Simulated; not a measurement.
**GaCO (doublet): SPW92, PBE, r2SCAN, PBE0, B3LYP over vertical spin and charge gaps and displaced geometries, cc-pVDZ**

Aim: run GaCO (doublet) with these functionals over vertical spin and charge gaps and displaced geometries, and hold them against the top wave-function level at the same points.

Method: cc-pVDZ, all electrons in the functionals; program: unnamed code, Gaussian basis.

The runs, in order: SPW92, PBE, r2SCAN, PBE0, B3LYP, at charge 0, doublet; charge 0, quartet; charge 1, singlet; charge 1, triplet; displaced geometry v1; displaced geometry v2 (not every functional at every point).

35 further runs of the same task are left out: 8 for a known fault of the program, 15 that didn't finish, 12 set aside as unsound or not needed. Runs told in other sessions of the task aren't counted.

## (1) What is computed

The geometry is a PBE0/def2-TZVP stationary point (not a proven minimum). No spin-orbit coupling is included. The filled d shell of Ga may be among the frozen orbitals whatever the setting's name suggests.

3 atoms, charge 0, spin multiplicity 2.

Atoms are counted from 1 here; the program's logs count them from 0.

Bond lengths: C1–Ga2 1.956 Å, Ga2–O3 1.649 Å. Angles: C1–Ga2–O3 180.0°.

Geometry (Å):

```
atom   x (Å)   y (Å)    z (Å)
  C1  0.0000  0.0000   1.8537
 Ga2  0.0000  0.0000  -0.1023
  O3  0.0000  0.0000  -1.7514
```

No dispersion term is added. B3LYP takes the VWN-RPA correlation.

The geometry shown and the zero of energy belong to the point charge 0, doublet. The yardstick, UCCSD(T), and other wave-function levels (R restricted, U unrestricted, valence and pair active spaces) come from earlier runs.

## (2) SPW92, charge 0, doublet

File in.yaml:

```yaml
crystal:
  periodic: [false, false, false]
  atoms:
    - {symbol: C, position_ang: [0.000000, 0.000000, 1.853700]}
    - {symbol: Ga, position_ang: [0.000000, 0.000000, -0.102300]}
    - {symbol: O, position_ang: [0.000000, 0.000000, -1.751400]}
basis:
  gaussian: {orbitals: cc-pVDZ}
magnetization: {spin_polarized: true, initial_magnetization: 1}
hamiltonian: {xc: {name: SPW92}}
```

On the command line:

```sh
dft run in.yaml --threads 1 --pin off --events-out ev --progress --plain --max-ram 2393MiB
```

Output, shortened:

```text
Functional definition: SPW92
  name "SPW92"
  cite "Dirac, Proc. Camb. Phil. Soc. 26, 376 (1930) doi:10.1017/S0305004100016108"
  cite "Slater, Phys. Rev. 81, 385 (1951) doi:10.1103/PhysRev.81.385"
  cite "Perdew & Wang, Phys. Rev. B 45, 13244 (1992) doi:10.1103/PhysRevB.45.13244"
[...]
693 factors; their error is unknown
[...]
mean field -55347.76104666 eV, -2033.9927024050 hartree, gradient 7.1e-6 eV, S^2 0.840512; 12 other end points of the search recorded, 0 dependent functions left out
reference -55347.76107682 eV, -2033.9927035133 hartree; 23, 22 occupied and 32, 33 virtual orbitals, 693 factors
Total energy: -55347.76107682 eV, -2033.9927035133 hartree
```

Wall time 8 s (1 thread of Arm Neoverse V1, shared host).

From the report: ⟨S²⟩ of the determinant 0.841 (pure doublet: 0.75).

## (3) SPW92, charge 0, quartet

in.yaml: that of step 2 with these lines changed.

```diff
@@ -8,3 +8,3 @@
   gaussian: {orbitals: cc-pVDZ}
-magnetization: {spin_polarized: true, initial_magnetization: 1}
+magnetization: {spin_polarized: true, initial_magnetization: 3}
 hamiltonian: {xc: {name: SPW92}}
```

The command is unchanged.

Output, shortened:

```text
Functional definition: SPW92
  name "SPW92"
  cite "Dirac, Proc. Camb. Phil. Soc. 26, 376 (1930) doi:10.1017/S0305004100016108"
  cite "Slater, Phys. Rev. 81, 385 (1951) doi:10.1103/PhysRev.81.385"
  cite "Perdew & Wang, Phys. Rev. B 45, 13244 (1992) doi:10.1103/PhysRevB.45.13244"
[...]
693 factors; their error is unknown
[...]
mean field -55347.75933679 eV, -2033.9926395682 hartree, gradient 4.5e-5 eV, S^2 3.758277; 3 other end points of the search recorded, 0 dependent functions left out
reference -55347.75936733 eV, -2033.9926406905 hartree; 24, 21 occupied and 31, 34 virtual orbitals, 693 factors
Total energy: -55347.75936733 eV, -2033.9926406905 hartree
```

Run time: 1.8 s. Hardware: 1 thread of Arm Neoverse V1, shared host.

From the report: ⟨S²⟩ of the determinant 3.758 (pure quartet: 3.75).

From charge 0, doublet: 0.0 kcal/mol.

## (4) SPW92, charge 1, singlet

in.yaml: that of step 3 with these lines changed.

```diff
@@ -8,3 +8,4 @@
   gaussian: {orbitals: cc-pVDZ}
-magnetization: {spin_polarized: true, initial_magnetization: 3}
+total_charge: 1
+magnetization: {spin_polarized: true, initial_magnetization: 0}
 hamiltonian: {xc: {name: SPW92}}
```

The command is unchanged.

Output, shortened:

```text
Functional definition: SPW92
  name "SPW92"
  cite "Dirac, Proc. Camb. Phil. Soc. 26, 376 (1930) doi:10.1017/S0305004100016108"
  cite "Slater, Phys. Rev. 81, 385 (1951) doi:10.1103/PhysRev.81.385"
  cite "Perdew & Wang, Phys. Rev. B 45, 13244 (1992) doi:10.1103/PhysRevB.45.13244"
[...]
693 factors; their error is unknown
[...]
mean field -55337.56585821 eV, -2033.6180361397 hartree, gradient 3.1e-6 eV, S^2 0.522870; 16 other end points of the search recorded, 0 dependent functions left out
reference -55337.56589111 eV, -2033.6180373490 hartree; 22, 22 occupied and 33, 33 virtual orbitals, 693 factors
Total energy: -55337.56589111 eV, -2033.6180373490 hartree
```

Run time: 9 s. Hardware: 1 thread of Arm Neoverse V1, shared host.

From the report: ⟨S²⟩ of the determinant 0.523 (pure singlet: 0.00). The determinant of SPW92 (⟨S²⟩ 0.52) is far from a pure spin state, so its energy mixes those of several spin states; that is harmless only where they are near-degenerate.

From charge 0, doublet: +235.1 kcal/mol.

## (5) PBE, charge 0, doublet

in.yaml: that of step 4 with these lines changed.

```diff
@@ -8,4 +8,4 @@
   gaussian: {orbitals: cc-pVDZ}
-total_charge: 1
-magnetization: {spin_polarized: true, initial_magnetization: 0}
-hamiltonian: {xc: {name: SPW92}}
+magnetization: {spin_polarized: true, initial_magnetization: 1}
+hamiltonian: {xc: {name: PBE}}
+output: {orbitals: {seedname: orbitals}}
```

Same command.

Output, shortened:

```text
Functional definition: PBE
  name "PBE"
  cite "Perdew, Burke & Ernzerhof, Phys. Rev. Lett. 77, 3865 (1996) doi:10.1103/PhysRevLett.77.3865"
  parent pbe
[...]
693 factors; their error is unknown
[...]
mean field -55443.45198014 eV, -2037.5092793488 hartree, gradient 2.2e-5 eV, S^2 1.086155; 15 other end points of the search recorded, 0 dependent functions left out
reference -55443.45201206 eV, -2037.5092805217 hartree; 23, 22 occupied and 32, 33 virtual orbitals, 693 factors
Total energy: -55443.45201206 eV, -2037.5092805217 hartree
```

Wall time 16 s (1 thread of Arm Neoverse V1, shared host).

From the report: ⟨S²⟩ of the determinant 1.086 (pure doublet: 0.75).

## (6) PBE, charge 0, quartet

in.yaml: that of step 5 with these lines changed.

```diff
@@ -8,3 +8,3 @@
   gaussian: {orbitals: cc-pVDZ}
-magnetization: {spin_polarized: true, initial_magnetization: 1}
+magnetization: {spin_polarized: true, initial_magnetization: 3}
 hamiltonian: {xc: {name: PBE}}
```

The command is unchanged.

Output, shortened:

```text
Functional definition: PBE
  name "PBE"
  cite "Perdew, Burke & Ernzerhof, Phys. Rev. Lett. 77, 3865 (1996) doi:10.1103/PhysRevLett.77.3865"
  parent pbe
[...]
693 factors; their error is unknown
[...]
mean field -55443.40875062 eV, -2037.5076906932 hartree, gradient 4.8e-5 eV, S^2 3.758632; 3 other end points of the search recorded, 0 dependent functions left out
reference -55443.40878352 eV, -2037.5076919022 hartree; 24, 21 occupied and 31, 34 virtual orbitals, 693 factors
Total energy: -55443.40878352 eV, -2037.5076919022 hartree
```

It took 4.2 s on 1 thread of Arm Neoverse V1, shared host.

From the report: ⟨S²⟩ of the determinant 3.759 (pure quartet: 3.75).

From charge 0, doublet: +1.0 kcal/mol.

## (7) PBE, charge 1, singlet

in.yaml: that of step 6 with these lines changed.

```diff
@@ -8,3 +8,4 @@
   gaussian: {orbitals: cc-pVDZ}
-magnetization: {spin_polarized: true, initial_magnetization: 3}
+total_charge: 1
+magnetization: {spin_polarized: true, initial_magnetization: 0}
 hamiltonian: {xc: {name: PBE}}
```

Launched as before.

Output, shortened:

```text
Functional definition: PBE
  name "PBE"
  cite "Perdew, Burke & Ernzerhof, Phys. Rev. Lett. 77, 3865 (1996) doi:10.1103/PhysRevLett.77.3865"
  parent pbe
[...]
693 factors; their error is unknown
[...]
mean field -55433.44856411 eV, -2037.1416605901 hartree, gradient 2.1e-5 eV, S^2 0.952311; 24 other end points of the search recorded, 0 dependent functions left out
reference -55433.44859988 eV, -2037.1416619046 hartree; 22, 22 occupied and 33, 33 virtual orbitals, 693 factors
Total energy: -55433.44859988 eV, -2037.1416619046 hartree
```

It took 26 s on 1 thread of Arm Neoverse V1, shared host.

From the report: ⟨S²⟩ of the determinant 0.952 (pure singlet: 0.00). The determinant of PBE (⟨S²⟩ 0.95) is far from a pure spin state, so its energy mixes those of several spin states; that is harmless only where they are near-degenerate.

From charge 0, doublet: +230.7 kcal/mol.

## (8) PBE, charge 1, triplet

in.yaml: that of step 7 with these lines changed.

```diff
@@ -9,3 +9,3 @@
 total_charge: 1
-magnetization: {spin_polarized: true, initial_magnetization: 0}
+magnetization: {spin_polarized: true, initial_magnetization: 2}
 hamiltonian: {xc: {name: PBE}}
```

Launched as before.

Output, shortened:

```text
Functional definition: PBE
  name "PBE"
  cite "Perdew, Burke & Ernzerhof, Phys. Rev. Lett. 77, 3865 (1996) doi:10.1103/PhysRevLett.77.3865"
  parent pbe
[...]
693 factors; their error is unknown
[...]
mean field -55433.31375404 eV, -2037.1367064116 hartree, gradient 5.0e-5 eV, S^2 2.558033; 10 other end points of the search recorded, 0 dependent functions left out
reference -55433.31379018 eV, -2037.1367077396 hartree; 23, 21 occupied and 32, 34 virtual orbitals, 693 factors
Total energy: -55433.31379018 eV, -2037.1367077396 hartree
```

Wall time 17 s (1 thread of Arm Neoverse V1, shared host).

From the report: ⟨S²⟩ of the determinant 2.558 (pure triplet: 2.00). The determinant of PBE (⟨S²⟩ 2.56) is far from a pure spin state, so its energy mixes those of several spin states; that is harmless only where they are near-degenerate.

From charge 0, doublet: +233.8 kcal/mol.

## (9) PBE, displaced geometry v1

File in.yaml:

```yaml
crystal:
  periodic: [false, false, false]
  atoms:
    - {symbol: C, position_ang: [-0.015433, -0.009008, 1.875340]}
    - {symbol: Ga, position_ang: [-0.016266, -0.025151, -0.091813]}
    - {symbol: O, position_ang: [0.031698, 0.034159, -1.783527]}
basis:
  gaussian: {orbitals: cc-pVDZ}
magnetization: {spin_polarized: true, initial_magnetization: 1}
hamiltonian: {xc: {name: PBE}}
output: {orbitals: {seedname: orbitals}}
```

Same command.

Output, shortened:

```text
Functional definition: PBE
  name "PBE"
  cite "Perdew, Burke & Ernzerhof, Phys. Rev. Lett. 77, 3865 (1996) doi:10.1103/PhysRevLett.77.3865"
  parent pbe
[...]
693 factors; their error is unknown
[...]
mean field -55443.50330269 eV, -2037.5111654175 hartree, gradient 4.0e-6 eV, S^2 1.059028; 14 other end points of the search recorded, 0 dependent functions left out
reference -55443.50333446 eV, -2037.5111665850 hartree; 23, 22 occupied and 32, 33 virtual orbitals, 693 factors
Total energy: -55443.50333446 eV, -2037.5111665850 hartree
```

Run time: 43 s. Hardware: 1 thread of Arm Neoverse V1, shared host.

From the report: ⟨S²⟩ of the determinant 1.059 (pure doublet: 0.75).

From charge 0, doublet: -1.2 kcal/mol.

## (10) PBE, displaced geometry v2

File in.yaml:

```yaml
crystal:
  periodic: [false, false, false]
  atoms:
    - {symbol: C, position_ang: [0.084376, 0.005225, 1.848698]}
    - {symbol: Ga, position_ang: [-0.080498, 0.013599, -0.095709]}
    - {symbol: O, position_ang: [-0.003878, -0.018825, -1.752989]}
basis:
  gaussian: {orbitals: cc-pVDZ}
magnetization: {spin_polarized: true, initial_magnetization: 1}
hamiltonian: {xc: {name: PBE}}
output: {orbitals: {seedname: orbitals}}
```

The command is unchanged.

Output, shortened:

```text
Functional definition: PBE
  name "PBE"
  cite "Perdew, Burke & Ernzerhof, Phys. Rev. Lett. 77, 3865 (1996) doi:10.1103/PhysRevLett.77.3865"
  parent pbe
[...]
693 factors; their error is unknown
[...]
mean field -55443.45972799 eV, -2037.5095640767 hartree, gradient 8.0e-6 eV, S^2 1.083367; 12 other end points of the search recorded, 0 dependent functions left out
reference -55443.45975983 eV, -2037.5095652469 hartree; 23, 22 occupied and 32, 33 virtual orbitals, 693 factors
Total energy: -55443.45975983 eV, -2037.5095652469 hartree
```

Wall time 50 s (1 thread of Arm Neoverse V1, shared host).

From the report: ⟨S²⟩ of the determinant 1.083 (pure doublet: 0.75).

From charge 0, doublet: -0.2 kcal/mol.

## (11) r2SCAN, charge 0, doublet

File in.yaml:

```yaml
crystal:
  periodic: [false, false, false]
  atoms:
    - {symbol: C, position_ang: [0.000000, 0.000000, 1.853700]}
    - {symbol: Ga, position_ang: [0.000000, 0.000000, -0.102300]}
    - {symbol: O, position_ang: [0.000000, 0.000000, -1.751400]}
basis:
  gaussian: {orbitals: cc-pVDZ}
magnetization: {spin_polarized: true, initial_magnetization: 1}
hamiltonian: {xc: {name: r2SCAN}}
output: {forces: true}
```

The command is unchanged.

Output:

```text
Functional definition: r2SCAN
  name "r2SCAN"
  cite "Furness, Kaplan, Ning, Perdew & Sun, J. Phys. Chem. Lett. 11, 8208 (2020) doi:10.1021/acs.jpclett.0c02405"
  cite "Furness, Kaplan, Ning, Perdew & Sun, J. Phys. Chem. Lett. 11, 9248 (2020) doi:10.1021/acs.jpclett.0c03077"
  parent r2scan
  parameter k0 = 0.174
  parameter k1 = 0.065
  parameter a1 = 4.9479
  exchange = r2scan_x(k0 = k0, k1 = k1, a1 = a1)
  correlation = r2scan_c
693 factors; their error is unknown
mean field evaluation 1: about -55441.4063 eV, gradient 5.0e1 eV
mean field evaluation 2: about -55214.6695 eV, gradient 1.4e2 eV
mean field evaluation 4: about -55352.5557 eV, gradient 1.1e2 eV
mean field evaluation 8: about -55452.6195 eV, gradient 6.9e-1 eV
mean field evaluation 16: about -55452.7636 eV, gradient 7.1e-5 eV
mean field evaluation 32: about -55452.6069 eV, gradient 1.5e-5 eV
mean field evaluation 64: about -55452.1668 eV, gradient 5.6e0 eV
mean field evaluation 96: about -55452.1938 eV, gradient 8.4e-1 eV
mean field -55452.76364011 eV, -2037.8514765410 hartree, gradient 1.8e-5 eV, S^2 1.338910; 10 other end points of the search recorded, 0 dependent functions left out
the calculation of the forces begins
reference -55452.76365327 eV, -2037.8514770246 hartree; 23, 22 occupied and 32, 33 virtual orbitals, 693 factors
WARN: the results are in doubt because the forces break the atoms' symmetry
Total energy: -55452.76365327 eV, -2037.8514770246 hartree
Atom 0 at     0.000000     0.000000     1.853700 Å, force     0.009281    -0.000000    -0.051652 eV/Å
Atom 1 at     0.000000     0.000000    -0.102300 Å, force    -0.020288     0.000000     0.979406 eV/Å
Atom 2 at     0.000000     0.000000    -1.751400 Å, force     0.011008    -0.000000    -0.927754 eV/Å
Dipole moment:    -0.001472     0.000000     0.530443 e Å
In doubt: the forces break the atoms' symmetry
```

Wall time 38 s (1 thread of Arm Neoverse V1, shared host).

From the report: ⟨S²⟩ of the determinant 1.339 (pure doublet: 0.75). The determinant of r2SCAN (⟨S²⟩ 1.34) is far from a pure spin state, so its energy mixes those of several spin states; that is harmless only where they are near-degenerate. Mind the lines of doubt at the end of the log.

(Continued in part 2 of 3.)
